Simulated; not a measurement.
# BFH₅NSi: a spread of methods and bases

How do the results and run time of BFH₅NSi respond when the settings are drawn wide?

Method: the settings change from run to run; program: unnamed code, Gaussian basis.

**1. The molecule**

The structure was relaxed beforehand with PBE0-D4 in a triple-zeta def2 set.

SMILES `B[SiH](N)F`, 9 atoms, charge 0, spin multiplicity 1.

Atoms are counted from 1 here; the program's logs count them from 0.

Bond lengths: B1–Si2 2.005 Å, B1–H5 1.195 Å, B1–H6 1.198 Å, Si2–N3 1.703 Å, Si2–F4 1.613 Å, Si2–H7 1.484 Å, N3–H8 1.006 Å, N3–H9 1.007 Å. Angles: Si2–B1–H5 123.8°, Si2–B1–H6 119.3°, H5–B1–H6 116.9°, B1–Si2–N3 106.3°, B1–Si2–F4 107.0°, B1–Si2–H7 118.3°, N3–Si2–F4 114.6°, N3–Si2–H7 105.9°, F4–Si2–H7 105.2°, Si2–N3–H8 122.8°, Si2–N3–H9 122.2°, H8–N3–H9 112.1°.

Coordinates:

| atom | x (Å) | y (Å) | z (Å) |
| --- | --- | --- | --- |
| B1 | -0.7418 | 1.2630 | -0.6721 |
| Si2 | 0.3313 | -0.4159 | -0.4446 |
| N3 | 0.4804 | -0.6646 | 1.2335 |
| F4 | -0.4539 | -1.5869 | -1.2287 |
| H5 | -0.3657 | 2.2127 | -1.2927 |
| H6 | -1.8076 | 1.3550 | -0.1327 |
| H7 | 1.7134 | -0.4471 | -0.9839 |
| H8 | 1.2324 | -1.1942 | 1.6421 |
| H9 | -0.2998 | -0.5683 | 1.8620 |

**2. MP2/cc-pVDZ**

Options: correlated electrons set to outside_noble_gas.

File in.yaml:

```yaml
crystal:
  periodic: [false, false, false]
  atoms:
    - {symbol: B, position_ang: [-0.741812, 1.263003, -0.672145]}
    - {symbol: Si, position_ang: [0.331257, -0.415913, -0.444629]}
    - {symbol: N, position_ang: [0.480446, -0.664557, 1.233471]}
    - {symbol: F, position_ang: [-0.453948, -1.586861, -1.228736]}
    - {symbol: H, position_ang: [-0.365658, 2.212673, -1.292692]}
    - {symbol: H, position_ang: [-1.807645, 1.354998, -0.132689]}
    - {symbol: H, position_ang: [1.713445, -0.447150, -0.983894]}
    - {symbol: H, position_ang: [1.232374, -1.194158, 1.642080]}
    - {symbol: H, position_ang: [-0.299758, -0.568335, 1.862034]}
basis:
  gaussian: {orbitals: cc-pVDZ}
hamiltonian: {xc: {name: HF}}
correlation: {method: mp2, electrons: outside_noble_gas}
output: {forces: true}
```

Started as:

```console
> dft run in.yaml --threads 2 --pin off --events-out ev --progress --plain --max-ram 4352MiB
```

The program printed:

```text
Functional definition: HF
  name "HF"
  cite "Fock, Z. Phys. 61, 126 (1930) doi:10.1007/BF01340294"
  parent pbe
  exchange = exact_x
  correlation = 0
793 factors; integrals over basis functions are off by at most 1.3e-3 eV
mean field evaluation 1: about -12799.3104 eV, gradient 3.6e1 eV
mean field evaluation 2: about -12799.3806 eV, gradient 3.6e1 eV
mean field evaluation 4: about -12802.1875 eV, gradient 2.7e0 eV
mean field evaluation 8: about -12802.2206 eV, gradient 1.6e-1 eV
mean field -12802.22063563 eV, -470.4729307027 hartree, gradient 7.0e-6 eV, S^2 0.000000; 0 other end points of the search recorded, 0 dependent functions left out
8 core orbitals not correlated: weight in the atoms' cores, before any rotation towards them, 1.000 or more for the frozen orbitals, at most 0.000 for the correlated occupied ones
reference -12802.22063563 eV, -470.4729307027 hartree; 12, 12 occupied and 65, 65 virtual orbitals, 793 factors
second order -14.52020104 eV of doubles, -0.00000000 eV of singles
the calculation of the forces begins
Total energy: -12816.74083667 eV, -471.0065382486 hartree
Atom 0 at    -0.741812     1.263003    -0.672145 Å, force     0.036461     0.019472    -0.014436 eV/Å
Atom 1 at     0.331257    -0.415913    -0.444629 Å, force     0.918447     1.152155     0.200996 eV/Å
Atom 2 at     0.480446    -0.664557     1.233471 Å, force     0.149585     0.216307     0.370081 eV/Å
Atom 3 at    -0.453948    -1.586861    -1.228736 Å, force    -0.920557    -1.394532    -0.940896 eV/Å
Atom 4 at    -0.365658     2.212673    -1.292692 Å, force     0.069603     0.229510    -0.141080 eV/Å
Atom 5 at    -1.807645     1.354998    -0.132689 Å, force    -0.225481     0.019102     0.108847 eV/Å
Atom 6 at     1.713445    -0.447150    -0.983894 Å, force     0.026215     0.047297    -0.021389 eV/Å
Atom 7 at     1.232374    -1.194158     1.642080 Å, force     0.282403    -0.285343     0.172698 eV/Å
Atom 8 at    -0.299758    -0.568335     1.862034 Å, force    -0.336676    -0.003967     0.265178 eV/Å
Dipole moment:     0.084812     0.110151     0.407525 e Å
```

Run time: 1 s. Hardware: 2 threads of Intel Xeon Platinum 8488C, shared host.

Largest force 1.918 eV/Å, dipole 2.07 D.

**3. PBE0/6-31G***

This run has charge -1, multiplicity 2, coordinates scaled by 1.05, density fitting with cc-pVTZ-jkfit, D3(BJ) dispersion.

File in.yaml:

```yaml
crystal:
  periodic: [false, false, false]
  atoms:
    - {symbol: B, position_ang: [-0.778903, 1.326153, -0.705753]}
    - {symbol: Si, position_ang: [0.347819, -0.436708, -0.466860]}
    - {symbol: N, position_ang: [0.504468, -0.697785, 1.295144]}
    - {symbol: F, position_ang: [-0.476645, -1.666205, -1.290173]}
    - {symbol: H, position_ang: [-0.383941, 2.323306, -1.357327]}
    - {symbol: H, position_ang: [-1.898027, 1.422748, -0.139323]}
    - {symbol: H, position_ang: [1.799117, -0.469508, -1.033089]}
    - {symbol: H, position_ang: [1.293993, -1.253866, 1.724184]}
    - {symbol: H, position_ang: [-0.314745, -0.596752, 1.955136]}
basis:
  gaussian: {orbitals: "6-31G*", fitting: {mean_field: cc-pVTZ-jkfit}}
total_charge: -1
magnetization: {spin_polarized: true, initial_magnetization: 1}
hamiltonian: {xc: {name: PBE0}, dispersion: d3bj}
```

The command is unchanged.

The program printed:

```text
Functional definition: PBE0
  name "PBE0"
  cite "Adamo & Barone, J. Chem. Phys. 110, 6158 (1999) doi:10.1063/1.478522"
  cite "Perdew, Burke & Ernzerhof, Phys. Rev. Lett. 77, 3865 (1996) doi:10.1103/PhysRevLett.77.3865"
  parent pbe
  parameter a = 0.25
  parameter kappa = 0.804
  parameter beta = 0.06672455060314922
  exchange = (1 - a)*pbe_x(kappa = kappa, mu = beta*pi^2/3) + a*exact_x
  correlation = pbe_c(beta = beta)
508 factors; integrals over basis functions are off by at most 1.8e-1 eV
mean field evaluation 1: about -12830.8916 eV, gradient 2.4e1 eV
mean field evaluation 2: about -12829.2026 eV, gradient 3.2e1 eV
mean field evaluation 4: about -12833.9297 eV, gradient 1.4e0 eV
mean field evaluation 8: about -12833.9402 eV, gradient 6.5e-2 eV
mean field -12833.94019747 eV, -471.6386030999 hartree, gradient 5.3e-5 eV, S^2 0.754972; 0 other end points of the search recorded, 0 dependent functions left out
reference -12833.94022367 eV, -471.6386040627 hartree; 21, 20 occupied and 53, 54 virtual orbitals, 508 factors
Total energy: -12834.07042617 eV, -471.6433889162 hartree
```

Run time: 1 s. Hardware: 2 threads of Intel Xeon Platinum 8488C, shared host.

⟨S²⟩ 0.755.

**4. B2PLYP/6-31G**

Set apart from the defaults: charge +1, multiplicity 2, density fitting with cc-pVTZ-jkfit, a grid of angular degree 23.

File in.yaml:

```yaml
crystal:
  periodic: [false, false, false]
  atoms:
    - {symbol: B, position_ang: [-0.741812, 1.263003, -0.672145]}
    - {symbol: Si, position_ang: [0.331257, -0.415913, -0.444629]}
    - {symbol: N, position_ang: [0.480446, -0.664557, 1.233471]}
    - {symbol: F, position_ang: [-0.453948, -1.586861, -1.228736]}
    - {symbol: H, position_ang: [-0.365658, 2.212673, -1.292692]}
    - {symbol: H, position_ang: [-1.807645, 1.354998, -0.132689]}
    - {symbol: H, position_ang: [1.713445, -0.447150, -0.983894]}
    - {symbol: H, position_ang: [1.232374, -1.194158, 1.642080]}
    - {symbol: H, position_ang: [-0.299758, -0.568335, 1.862034]}
basis:
  gaussian: {orbitals: 6-31G, fitting: {mean_field: cc-pVTZ-jkfit}, final_grid: {core_spheres: 8, valence_spheres: 7, degree: 23}}
total_charge: 1
magnetization: {spin_polarized: true, initial_magnetization: 1}
hamiltonian: {xc: {name: B2PLYP}}
output: {forces: true}
```

Same command.

The program printed:

```text
Functional definition: B2PLYP
  name "B2PLYP"
  cite "Grimme, J. Chem. Phys. 124, 034108 (2006) doi:10.1063/1.2148954"
  cite "Becke, Phys. Rev. A 38, 3098 (1988) doi:10.1103/PhysRevA.38.3098"
  cite "Lee, Yang & Parr, Phys. Rev. B 37, 785 (1988) doi:10.1103/PhysRevB.37.785"
  parameter a = 0.53
  parameter c = 0.27
  exchange = (1 - a)*b88_x + a*exact_x
  correlation = (1 - c)*lyp_c + c*(mp2_os + mp2_ss)
508 factors; integrals over basis functions are off by at most 4.9e-3 eV
mean field evaluation 1: about -12806.4057 eV, gradient 5.3e1 eV
mean field evaluation 2: about -12806.4069 eV, gradient 5.3e1 eV
mean field evaluation 4: about -12815.7502 eV, gradient 1.4e1 eV
mean field evaluation 8: about -12817.3498 eV, gradient 2.7e0 eV
mean field evaluation 16: about -12817.6917 eV, gradient 1.6e-2 eV
mean field evaluation 32: about -12817.5662 eV, gradient 4.4e0 eV
mean field -12817.69169431 eV, -471.0414816223 hartree, gradient 3.4e-6 eV, S^2 0.759245; 3 other end points of the search recorded, 0 dependent functions left out
8 core orbitals not correlated: weight in the atoms' cores, before any rotation towards them, 1.000 or more for the frozen orbitals, at most 0.000 for the correlated occupied ones
reference -12817.69183936 eV, -471.0414869527 hartree; 12, 11 occupied and 30, 31 virtual orbitals, 508 factors
second order -10.59720466 eV of doubles, -0.00000000 eV of singles
the calculation of the forces begins
Total energy: -12820.55308461 eV, -471.1466357765 hartree
Atom 0 at    -0.741812     1.263003    -0.672145 Å, force    -0.934274     1.835790     0.245514 eV/Å
Atom 1 at     0.331257    -0.415913    -0.444629 Å, force     2.462672     2.344946    -3.497106 eV/Å
Atom 2 at     0.480446    -0.664557     1.233471 Å, force    -0.631617    -1.485945     2.783037 eV/Å
Atom 3 at    -0.453948    -1.586861    -1.228736 Å, force    -1.845366    -2.174683    -0.925573 eV/Å
Atom 4 at    -0.365658     2.212673    -1.292692 Å, force     0.237630    -0.474850    -0.069588 eV/Å
Atom 5 at    -1.807645     1.354998    -0.132689 Å, force     0.162919    -0.400215    -0.022725 eV/Å
Atom 6 at     1.713445    -0.447150    -0.983894 Å, force     0.038349    -0.056163     0.170718 eV/Å
Atom 7 at     1.232374    -1.194158     1.642080 Å, force     1.112523     0.340356     0.638235 eV/Å
Atom 8 at    -0.299758    -0.568335     1.862034 Å, force    -0.602837     0.070764     0.677487 eV/Å
Dipole moment:     0.297721     0.380761     1.094923 e Å
```

Run time: 1.9 s. Hardware: 2 threads of Intel Xeon Platinum 8488C, shared host.

Largest force 4.878 eV/Å, ⟨S²⟩ 0.759.

**5. PBE/pcseg-2**

Set apart from the defaults: atoms shaken by 0.03 Å, a grid of angular degree 47, a point charge of 1.00 e beside it, D3(BJ) dispersion, high accuracy.

File in.yaml:

```yaml
crystal:
  periodic: [false, false, false]
  atoms:
    - {symbol: B, position_ang: [-0.819600, 1.304074, -0.669662]}
    - {symbol: Si, position_ang: [0.300228, -0.444685, -0.451306]}
    - {symbol: N, position_ang: [0.537687, -0.688439, 1.171600]}
    - {symbol: F, position_ang: [-0.375295, -1.607405, -1.232645]}
    - {symbol: H, position_ang: [-0.333028, 2.205463, -1.301172]}
    - {symbol: H, position_ang: [-1.762647, 1.372593, -0.183044]}
    - {symbol: H, position_ang: [1.717715, -0.470352, -1.043648]}
    - {symbol: H, position_ang: [1.229221, -1.227202, 1.589527]}
    - {symbol: H, position_ang: [-0.263959, -0.606833, 1.857631]}
basis:
  gaussian: {orbitals: pcseg-2, final_grid: {core_spheres: 20, valence_spheres: 16, degree: 47}, point_charges: [{charge: 1.00, position_ang: [6.691, 0.542, 0.302]}]}
hamiltonian: {xc: {name: PBE}, dispersion: d3bj}
accuracy: high
```

Launched as before.

The program printed:

```text
Functional definition: PBE
  name "PBE"
  cite "Perdew, Burke & Ernzerhof, Phys. Rev. Lett. 77, 3865 (1996) doi:10.1103/PhysRevLett.77.3865"
  parent pbe
  parameter kappa = 0.804
  parameter beta = 0.06672455060314922
  exchange = pbe_x(kappa = kappa, mu = beta*pi^2/3)
  correlation = pbe_c(beta = beta)
3514 factors; integrals over basis functions are off by at most 9.0e-9 eV
mean field evaluation 1: about -12823.9493 eV, gradient 8.0e1 eV
mean field evaluation 2: about -12775.8593 eV, gradient 1.4e2 eV
mean field evaluation 4: about -12835.6841 eV, gradient 1.1e1 eV
mean field evaluation 8: about -12835.9350 eV, gradient 3.9e-1 eV
mean field evaluation 16: about -12835.9214 eV, gradient 4.4e-5 eV
mean field -12835.92138097 eV, -471.7114102507 hartree, gradient 1.1e-8 eV, S^2 0.000000; 0 other end points of the search recorded, 0 dependent functions left out
reference -12835.92138580 eV, -471.7114104282 hartree; 20, 20 occupied and 174, 174 virtual orbitals, 3514 factors
Total energy: -12836.07436032 eV, -471.7170321380 hartree
```

Run time: 9 s. Hardware: 2 threads of Intel Xeon Platinum 8488C, shared host; peak memory 0.88 GiB.

**6. revPBE/pcseg-2**

Set apart from the defaults: D3(BJ) dispersion.

File in.yaml:

```yaml
crystal:
  periodic: [false, false, false]
  atoms:
    - {symbol: B, position_ang: [-0.741812, 1.263003, -0.672145]}
    - {symbol: Si, position_ang: [0.331257, -0.415913, -0.444629]}
    - {symbol: N, position_ang: [0.480446, -0.664557, 1.233471]}
    - {symbol: F, position_ang: [-0.453948, -1.586861, -1.228736]}
    - {symbol: H, position_ang: [-0.365658, 2.212673, -1.292692]}
    - {symbol: H, position_ang: [-1.807645, 1.354998, -0.132689]}
    - {symbol: H, position_ang: [1.713445, -0.447150, -0.983894]}
    - {symbol: H, position_ang: [1.232374, -1.194158, 1.642080]}
    - {symbol: H, position_ang: [-0.299758, -0.568335, 1.862034]}
basis:
  gaussian: {orbitals: pcseg-2}
hamiltonian: {xc: {name: revPBE}, dispersion: d3bj}
```

The command is unchanged.

The program printed:

```text
Functional definition: revPBE
  name "revPBE"
  cite "Zhang & Yang, Phys. Rev. Lett. 80, 890 (1998) doi:10.1103/PhysRevLett.80.890"
  cite "Perdew, Burke & Ernzerhof, Phys. Rev. Lett. 77, 3865 (1996) doi:10.1103/PhysRevLett.77.3865"
  parameter kappa = 1.245
  parameter beta = 0.06672455060314922
  exchange = pbe_x(kappa = kappa, mu = beta*pi^2/3)
  correlation = pbe_c(beta = beta)
1003 factors; their error is unknown
mean field evaluation 1: about -12831.8809 eV, gradient 7.7e1 eV
mean field evaluation 2: about -12782.8053 eV, gradient 1.4e2 eV
mean field evaluation 4: about -12842.7655 eV, gradient 1.2e1 eV
mean field evaluation 8: about -12843.0138 eV, gradient 3.0e-1 eV
mean field evaluation 16: about -12842.9481 eV, gradient 2.2e-4 eV
mean field -12842.94810428 eV, -471.9696375696 hartree, gradient 6.7e-5 eV, S^2 0.000000; 0 other end points of the search recorded, 0 dependent functions left out
reference -12842.94817297 eV, -471.9696400939 hartree; 20, 20 occupied and 174, 174 virtual orbitals, 1003 factors
Total energy: -12843.33111424 eV, -471.9837129260 hartree
```

Run time: 1.4 s. Hardware: 2 threads of Intel Xeon Platinum 8488C, shared host.

(Part 1 of 2 ends here.)
